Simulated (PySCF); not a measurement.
# CBr2F2: core binding energies at several levels of theory

How much do the core binding energies of CBr2F2 (`FC(F)(Br)Br`) depend on the level of theory, and what does each level cost?

Programs: PySCF 2.14.0, with density-fitted response routines of our own. Each step states its level of theory. These are calculated values for one molecule in the gas phase, unless marked as measured. Atoms count from 0, in the outputs and in this text.

**The experiment to reproduce.**

Wang, Chong, Molecules 2025, 30, 2887 (The role of exchange energy in modeling core-electron binding energies of strongly polar bonds) reports, for the gas: C1s binding energy of C1 297.87 eV.

The runs below are set against these values where they give the same quantity.

## Step 1: The molecule as given

5 atoms, charge 0, multiplicity 1; geometry from: GFN2-xTB. The atoms were then displaced at random by about 0.01 Å, so the start is not that level's minimum.

Bonds of the start (Å): F0–C1 1.33, C1–F2 1.32, C1–Br3 1.98, C1–Br4 1.94.

## Step 2: Geometry optimisation at PBE0-D3(BJ)/def2-SVP

The job: settings as JSON, then the geometry in Å.

```
{"job": {"xc": "PBE0", "basis": "def2-SVP", "d3": "d3bj", "grid": 1, "shake": 0.01, "kind": "geom"}, "charge": 0, "multiplicity": 1}
F      0.020330    -0.956990    -1.046400
C     -0.006550    -0.133330    -0.002400
F     -0.053510    -0.876850     1.082120
Br     1.661210     0.938920    -0.005290
Br    -1.587910     0.994280    -0.065920
```

Run with:

```
$ OMP_NUM_THREADS=1 python probes_run.py task.json out
```

The driver reads the jobs from task.json and runs them one after another.

Log:

```text
step   0  E = -5384.45603550  max force = 0.012783
step   1  E = -5384.45509336  max force = 0.025308
step   2  E = -5384.45664365  max force = 0.008306
step   3  E = -5384.45700003  max force = 0.002337
step   4  E = -5384.45700694  max force = 0.000768
step   5  E = -5384.45700804  max force = 0.000100
optimisation converged
```

It took 20 s on 1 thread of Intel Xeon 6975P-C, shared host; peak memory 0.46 GiB.

Relaxation path: (the energy doesn't fall at every step)

```
step  energy from step 0 (eV)  largest force component (eV/Å)
   0                   0.0000                          0.6573
   1                   0.0256                          1.3014
   2                  -0.0165                          0.4271
   3                  -0.0262                          0.1202
   4                  -0.0264                          0.0395
   5                  -0.0265                          0.0051
```

Close pairs (by a distance rule), those that changed most:

```
  bond  before (Å)  after (Å)  change (Å)
C1–Br3       1.983      1.936      -0.047
 F0–C1       1.330      1.320      -0.010
C1–Br4       1.943      1.935      -0.008
 C1–F2       1.316      1.320      +0.004
```

The final coordinates are the input of the step that follows.

```
                         at the end point                value
  point group (found at 0.08 Å tolerance)                  C2v
rotational constants (GHz, main isotopes)  3.242, 1.131, 0.980
                        dipole moment (D)                 0.40
```

## Step 3: Core-electron binding energies: SCAN, X2C

The job: settings as JSON, then the geometry in Å.

```
{"job": {"kind": "xps"}, "charge": 0, "multiplicity": 1}
F     -1.329777     0.203331    -0.359855
C     -0.097139    -0.003056     0.065516
F     -0.126288    -0.148667     1.377210
Br     0.593838    -1.621684    -0.740252
Br     0.996859     1.529610    -0.380830
```

Method: delta-SCF UKS SCAN, pcX-2 on the ionised atom, pcseg-1 elsewhere, spin-free X2C.

Log:

```text
ground state, core basis on atom 0 (F), 127 functions
  cycle   1  E = -5435.07258199  |g| = 8.08e-01
  cycle   2  E = -5434.68379375  |g| = 1.67e+00
  cycle   3  E = -5435.19240339  |g| = 8.70e-02
  cycle   4  E = -5435.19279148  |g| = 7.81e-02
  cycle   5  E = -5435.19423609  |g| = 1.24e-02
  cycle   6  E = -5435.19426558  |g| = 2.36e-03
  cycle   7  E = -5435.19426929  |g| = 1.12e-03
  cycle   8  E = -5435.19426990  |g| = 5.65e-04
  cycle   9  E = -5435.19428029  |g| = 6.40e-05
  E(ground) = -5435.47934890 Eh
hole in F 1s of atom 0
  cycle   1  E = -5408.76761289  |g| = 2.58e+00
  cycle   2  E = -5408.08018082  |g| = 2.44e+00
  cycle   3  E = -5409.25073488  |g| = 8.69e-01
  cycle   4  E = -5409.48291044  |g| = 6.18e-01
  cycle   5  E = -5409.66486375  |g| = 4.95e-02
  cycle   6  E = -5409.66553307  |g| = 2.45e-02
  cycle   7  E = -5409.66578291  |g| = 1.12e-02
  cycle   8  E = -5409.66582282  |g| = 3.75e-03
  cycle   9  E = -5409.66582490  |g| = 5.45e-04
  cycle  10  E = -5409.66582579  |g| = 1.45e-04
  E(ion) = -5409.95509824 Eh   <S^2> = 0.7575   hole on atom = 1.000   binding energy = 694.550 eV
ground state, core basis on atom 1 (C), 127 functions
  cycle   1  E = -5435.16620659  |g| = 1.13e-01
  cycle   2  E = -5435.16281673  |g| = 1.75e-01
  cycle   3  E = -5435.16763135  |g| = 1.99e-02
  cycle   4  E = -5435.16766823  |g| = 1.20e-02
  cycle   5  E = -5435.16770749  |g| = 1.57e-03
  cycle   6  E = -5435.16770350  |g| = 5.14e-04
  cycle   7  E = -5435.16770331  |g| = 1.53e-04
  E(ground) = -5435.44895996 Eh
hole in C 1s of atom 1
  cycle   1  E = -5423.64052481  |g| = 1.51e+00
  cycle   2  E = -5417.86407226  |g| = 3.64e+00
  cycle   3  E = -5423.76069572  |g| = 9.90e-01
  cycle   4  E = -5424.07016464  |g| = 6.49e-01
  cycle   5  E = -5424.20199027  |g| = 1.60e-01
  cycle   6  E = -5424.21353382  |g| = 3.31e-02
  cycle   7  E = -5424.21400572  |g| = 1.14e-02
  cycle   8  E = -5424.21406222  |g| = 7.79e-03
  cycle   9  E = -5424.21408735  |g| = 3.18e-03
  cycle  10  E = -5424.21409120  |g| = 1.49e-03
  cycle  11  E = -5424.21409779  |g| = 5.14e-04
  cycle  12  E = -5424.21409364  |g| = 2.68e-04
  E(ion) = -5424.49227760 Eh   <S^2> = 0.7872   hole on atom = 1.000   binding energy = 298.147 eV
```

Wall time 4.7 s (1 thread of Intel Xeon 6975P-C, shared host); peak memory 0.47 GiB.

The holes in one table. −ε is the ground-state orbital energy:

```csv
hole,stands for,environment,ΔSCF (eV),−ε (eV),⟨S²⟩,measured (eV)
F1s on F0,"F0, F2",fluorine of a CF2 group,694.55,668.7,0.757,–
C1s on C1,C1,fully substituted sp3 carbon bonded to 2 Br and 2 F,298.15,281.3,0.787,297.87
```

Measured: gas; Wang, Chong, Molecules 2025, 30, 2887 (The role of exchange energy in modeling core-electron binding energies of strongly polar bonds).

Each hole run stands for the others of its class of like atoms.

## Step 4: X-ray photoelectron lines: r2SCAN, X2C

Settings changed since step 3:

```diff
@@ -1,2 +1,2 @@
-{"job": {"kind": "xps"}, "charge": 0, "multiplicity": 1}
+{"job": {"kind": "xps", "xc": "r2SCAN"}, "charge": 0, "multiplicity": 1}
 F     -1.329777     0.203331    -0.359855
```

Method: delta-SCF UKS r2SCAN, pcX-2 on the ionised atom, pcseg-1 elsewhere, spin-free X2C.

Log:

```text
ground state, core basis on atom 0 (F), 127 functions
  cycle   1  E = -5435.04730749  |g| = 8.05e-01
  cycle   2  E = -5434.61433760  |g| = 1.70e+00
  cycle   3  E = -5435.17230373  |g| = 1.01e-01
  cycle   4  E = -5435.17305439  |g| = 8.09e-02
  cycle   5  E = -5435.17461784  |g| = 1.35e-02
  cycle   6  E = -5435.17465473  |g| = 1.69e-03
  cycle   7  E = -5435.17465482  |g| = 1.03e-03
  cycle   8  E = -5435.17465185  |g| = 2.20e-04
  E(ground) = -5435.15131284 Eh
hole in F 1s of atom 0
  cycle   1  E = -5408.74890364  |g| = 2.58e+00
  cycle   2  E = -5407.98380165  |g| = 2.49e+00
  cycle   3  E = -5409.21258298  |g| = 8.91e-01
  cycle   4  E = -5409.45465002  |g| = 6.45e-01
  cycle   5  E = -5409.65222932  |g| = 5.19e-02
  cycle   6  E = -5409.65286488  |g| = 2.77e-02
  cycle   7  E = -5409.65321416  |g| = 1.07e-02
  cycle   8  E = -5409.65324862  |g| = 2.28e-03
  cycle   9  E = -5409.65325159  |g| = 3.59e-04
  E(ion) = -5409.62973883 Eh   <S^2> = 0.7569   hole on atom = 1.000   binding energy = 694.477 eV
ground state, core basis on atom 1 (C), 127 functions
  cycle   1  E = -5435.13830858  |g| = 1.28e-01
  cycle   2  E = -5435.13326583  |g| = 2.04e-01
  cycle   3  E = -5435.14030468  |g| = 2.03e-02
  cycle   4  E = -5435.14031426  |g| = 1.77e-02
  cycle   5  E = -5435.14039462  |g| = 1.18e-03
  cycle   6  E = -5435.14039209  |g| = 4.41e-04
  E(ground) = -5435.11707252 Eh
hole in C 1s of atom 1
  cycle   1  E = -5423.61695538  |g| = 1.51e+00
  cycle   2  E = -5417.95411726  |g| = 3.63e+00
  cycle   3  E = -5423.76611489  |g| = 9.44e-01
  cycle   4  E = -5424.03272677  |g| = 6.50e-01
  cycle   5  E = -5424.17469413  |g| = 1.46e-01
  cycle   6  E = -5424.18454208  |g| = 3.45e-02
  cycle   7  E = -5424.18505614  |g| = 8.57e-03
  cycle   8  E = -5424.18510330  |g| = 2.87e-03
  cycle   9  E = -5424.18511265  |g| = 2.06e-03
  cycle  10  E = -5424.18511002  |g| = 1.38e-03
  cycle  11  E = -5424.18511947  |g| = 2.83e-04
  E(ion) = -5424.16191855 Eh   <S^2> = 0.7823   hole on atom = 1.000   binding energy = 298.105 eV
```

Run time: 4.7 s. Hardware: 1 thread of Intel Xeon 6975P-C, shared host; peak memory 0.47 GiB.

Binding energies by hole, beside the orbital energy of the ground state; the difference holds orbital relaxation and, for a density functional, its self-interaction error:

```
     hole  stands for                                          environment  ΔSCF (eV)  −ε (eV)   ⟨S²⟩  measured (eV)
F1s on F0      F0, F2                              fluorine of a CF2 group     694.48    668.9  0.757              –
C1s on C1          C1  fully substituted sp3 carbon bonded to 2 Br and 2 F     298.10    281.0  0.782         297.87
```

Measured: gas; Wang, Chong, Molecules 2025, 30, 2887 (The role of exchange energy in modeling core-electron binding energies of strongly polar bonds).

Each hole run stands for the others of its class of like atoms.

## Step 5: Core-electron binding energies: B3LYP, X2C

Settings changed since step 4:

```diff
@@ -1,2 +1,2 @@
-{"job": {"kind": "xps", "xc": "r2SCAN"}, "charge": 0, "multiplicity": 1}
+{"job": {"kind": "xps", "xc": "B3LYP"}, "charge": 0, "multiplicity": 1}
 F     -1.329777     0.203331    -0.359855
```

Method: delta-SCF UKS B3LYP, pcX-2 on the ionised atom, pcseg-1 elsewhere, spin-free X2C.

Log:

```text
ground state, core basis on atom 0 (F), 127 functions
  cycle   1  E = -5435.18839275  |g| = 8.87e-01
  cycle   2  E = -5434.76503234  |g| = 1.75e+00
  cycle   3  E = -5435.34760426  |g| = 8.13e-02
  cycle   4  E = -5435.34765100  |g| = 7.23e-02
  cycle   5  E = -5435.34885155  |g| = 9.51e-03
  cycle   6  E = -5435.34887070  |g| = 1.31e-03
  cycle   7  E = -5435.34886985  |g| = 6.79e-04
  cycle   8  E = -5435.34886588  |g| = 1.50e-04
  E(ground) = -5435.35623856 Eh
hole in F 1s of atom 0
  cycle   1  E = -5408.93438663  |g| = 2.60e+00
  cycle   2  E = -5408.51313743  |g| = 2.35e+00
  cycle   3  E = -5409.59871554  |g| = 6.92e-01
  cycle   4  E = -5409.70436973  |g| = 5.38e-01
  cycle   5  E = -5409.83850321  |g| = 3.13e-02
  cycle   6  E = -5409.83881925  |g| = 1.31e-02
  cycle   7  E = -5409.83890959  |g| = 3.10e-03
  cycle   8  E = -5409.83890969  |g| = 1.36e-03
  cycle   9  E = -5409.83890948  |g| = 2.10e-04
  E(ion) = -5409.84622752 Eh   <S^2> = 0.7551   hole on atom = 1.000   binding energy = 694.163 eV
ground state, core basis on atom 1 (C), 127 functions
  cycle   1  E = -5435.31281371  |g| = 9.44e-02
  cycle   2  E = -5435.31067005  |g| = 1.41e-01
  cycle   3  E = -5435.31399501  |g| = 1.15e-02
  cycle   4  E = -5435.31400354  |g| = 9.47e-03
  cycle   5  E = -5435.31402074  |g| = 5.81e-04
  cycle   6  E = -5435.31402606  |g| = 2.11e-04
  E(ground) = -5435.32126748 Eh
hole in C 1s of atom 1
  cycle   1  E = -5423.78968909  |g| = 1.52e+00
  cycle   2  E = -5420.91422271  |g| = 2.99e+00
  cycle   3  E = -5424.24192830  |g| = 4.74e-01
  cycle   4  E = -5424.29576985  |g| = 3.85e-01
  cycle   5  E = -5424.35630418  |g| = 9.87e-02
  cycle   6  E = -5424.35972027  |g| = 1.19e-02
  cycle   7  E = -5424.35978533  |g| = 4.42e-03
  cycle   8  E = -5424.35980527  |g| = 1.54e-03
  cycle   9  E = -5424.35980711  |g| = 6.97e-04
  cycle  10  E = -5424.35980780  |g| = 3.62e-04
  E(ion) = -5424.36708208 Eh   <S^2> = 0.7705   hole on atom = 1.000   binding energy = 298.079 eV
```

It took 9 s on 1 thread of Intel Xeon 6975P-C, shared host; peak memory 0.52 GiB.

Binding energies by hole, beside the orbital energy of the ground state; the difference holds orbital relaxation and, for a density functional, its self-interaction error:

| hole | stands for | environment | ΔSCF (eV) | −ε (eV) | ⟨S²⟩ | measured (eV) |
| --- | --- | --- | --- | --- | --- | --- |
| F1s on F0 | F0, F2 | fluorine of a CF2 group | 694.16 | 674.1 | 0.755 | – |
| C1s on C1 | C1 | fully substituted sp3 carbon bonded to 2 Br and 2 F | 298.08 | 284.7 | 0.770 | 297.87 |

Measured: gas; Wang, Chong, Molecules 2025, 30, 2887 (The role of exchange energy in modeling core-electron binding energies of strongly polar bonds).

Each hole run stands for the others of its class of like atoms.

## Step 6: Core-electron binding energies: PBE0, X2C

Settings changed since step 5:

```diff
@@ -1,2 +1,2 @@
-{"job": {"kind": "xps", "xc": "B3LYP"}, "charge": 0, "multiplicity": 1}
+{"job": {"kind": "xps", "xc": "PBE0"}, "charge": 0, "multiplicity": 1}
 F     -1.329777     0.203331    -0.359855
```

Method: delta-SCF UKS PBE0, pcX-2 on the ionised atom, pcseg-1 elsewhere, spin-free X2C.

Log:

```text
ground state, core basis on atom 0 (F), 127 functions
  cycle   1  E = -5434.29994079  |g| = 8.63e-01
  cycle   2  E = -5433.95895591  |g| = 1.60e+00
  cycle   3  E = -5434.45639870  |g| = 6.23e-02
  cycle   4  E = -5434.45638751  |g| = 5.75e-02
  cycle   5  E = -5434.45714278  |g| = 7.04e-03
  cycle   6  E = -5434.45714676  |g| = 9.93e-04
  cycle   7  E = -5434.45714558  |g| = 5.03e-04
  cycle   8  E = -5434.45714729  |g| = 1.64e-04
  E(ground) = -5434.46294005 Eh
hole in F 1s of atom 0
  cycle   1  E = -5408.05830774  |g| = 2.60e+00
  cycle   2  E = -5407.81934646  |g| = 2.20e+00
  cycle   3  E = -5408.78970466  |g| = 6.04e-01
  cycle   4  E = -5408.86740005  |g| = 4.62e-01
  cycle   5  E = -5408.96575233  |g| = 2.62e-02
  cycle   6  E = -5408.96600857  |g| = 9.38e-03
  cycle   7  E = -5408.96605028  |g| = 1.83e-03
  cycle   8  E = -5408.96605325  |g| = 1.10e-03
  cycle   9  E = -5408.96605165  |g| = 2.41e-04
  E(ion) = -5408.97179770 Eh   <S^2> = 0.7558   hole on atom = 1.000   binding energy = 693.649 eV
ground state, core basis on atom 1 (C), 127 functions
  cycle   1  E = -5434.42287610  |g| = 1.11e-01
  cycle   2  E = -5434.42087197  |g| = 1.44e-01
  cycle   3  E = -5434.42429472  |g| = 1.55e-02
  cycle   4  E = -5434.42432190  |g| = 8.91e-03
  cycle   5  E = -5434.42434442  |g| = 5.73e-04
  cycle   6  E = -5434.42434158  |g| = 2.04e-04
  E(ground) = -5434.42999427 Eh
hole in C 1s of atom 1
  cycle   1  E = -5422.91548445  |g| = 1.52e+00
  cycle   2  E = -5420.69058787  |g| = 2.72e+00
  cycle   3  E = -5423.39051166  |g| = 4.24e-01
  cycle   4  E = -5423.44884452  |g| = 2.74e-01
  cycle   5  E = -5423.48214355  |g| = 8.42e-02
  cycle   6  E = -5423.48442816  |g| = 1.04e-02
  cycle   7  E = -5423.48449774  |g| = 4.26e-03
  cycle   8  E = -5423.48452087  |g| = 1.79e-03
  cycle   9  E = -5423.48453013  |g| = 7.28e-04
  cycle  10  E = -5423.48453027  |g| = 2.41e-04
  E(ion) = -5423.49022272 Eh   <S^2> = 0.7792   hole on atom = 1.000   binding energy = 297.686 eV
```

It took 8.9 s on 1 thread of Intel Xeon 6975P-C, shared host; peak memory 0.52 GiB.

The holes in one table. −ε is the ground-state orbital energy:

```csv
hole,stands for,environment,ΔSCF (eV),−ε (eV),⟨S²⟩,measured (eV)
F1s on F0,"F0, F2",fluorine of a CF2 group,693.65,676.6,0.756,–
C1s on C1,C1,fully substituted sp3 carbon bonded to 2 Br and 2 F,297.69,286.2,0.779,297.87
```

Measured: gas; Wang, Chong, Molecules 2025, 30, 2887 (The role of exchange energy in modeling core-electron binding energies of strongly polar bonds).

Each hole run stands for the others of its class of like atoms.

(Part 1 of 3 ends here.)
